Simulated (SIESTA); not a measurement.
HfTaNO3 under changes of volume

One of the cells (11.383 Å³/atom); the others are scaled copies at fixed shape and fractional positions:

```xyz
6
Lattice="3.5468 0.0000 0.0000 0.0000 3.6134 0.0000 0.0000 0.0000 5.3293" Properties=species:S:1:pos:R:3 pbc="T T T"
Ta    1.7734    1.8067    4.0539
Hf    0.0000    0.0000    1.2687
O     0.0000    1.8067    0.3156
O     1.7734    0.0000    2.3362
O     0.0000    1.8067    3.0623
N     1.7734    0.0000    4.9513
```

The cell comes from a database or a generator and needn't be the stable form of this composition.

* Program: SIESTA 5.4.2
* Functional: PBE
* Potentials or basis: PseudoDojo 0.4 standard (PBE files)
* Basis: DZP (energy shift 0.003 Ry; two zetas on semicore shells)
* Grid cutoff: 800 Ry
* Energy shift: 0.003 Ry
* k mesh: 8 × 8 × 5
* Occupations: fermi-dirac, width 0.05 eV
* Spin: no spin polarisation

```tsv
volume (Å³/atom)	energy over the lowest point (meV/atom)	pressure (GPa)	gap on the mesh (eV)	largest force (eV/Å)
10.490	?	?	?	?
10.714	30.05	16.2	1.80	0.594
10.937	12.03	9.9	1.77	0.433
11.383	0.00	-0.9	1.70	0.157
11.606	4.46	-5.5	1.67	0.182
11.830	15.04	-9.6	1.63	0.284
```

**Question.** What does the run at 10.490 Å³/atom give?

**Answer.** Energy over the lowest point 57.30 meV/atom; pressure 23.1 GPa; gap on the mesh 1.83 eV; largest force 0.770 eV/Å.

Worked out: A Birch-Murnaghan fit of order 3 (a polynomial in V^(-2/3)) to the other rows has its minimum at 11.34 Å³/atom with B0 = V·E''(V) = 250 GPa and B' = 4.2 at fixed shape and positions, which overstates the stiffness. It gives 57.41 meV/atom at 10.490 Å³/atom, against the run's 57.30, and -dE/dV = 23.1 GPa, against 23.1. A straight line through the other rows of the gap, of slope -1.71 eV per unit of ln V, extrapolates to 1.84 eV, against the run's 1.83.

Energies are extrapolated to zero smearing.

Caveats: short orbitals over semicore shells can move pressures by several GPa; spin-orbit coupling is left out, which moves the levels of the heavy elements; an odd mesh through Γ misses points on the zone boundary, where band edges often lie; the basis of atomic orbitals isn't converged, which shifts pressures, moduli and gaps.

Cost: 6 timed runs behind this (PBE single point; inputs of 6 atoms) took 2.7 to 2.9 min of wall time each (median 2.8 min), on one thread of Arm Neoverse V1. Launch command of the longest: `siesta < HfTaNO3.fdf > HfTaNO3.out 2>&1`. The hosts were shared, so the times are rough.
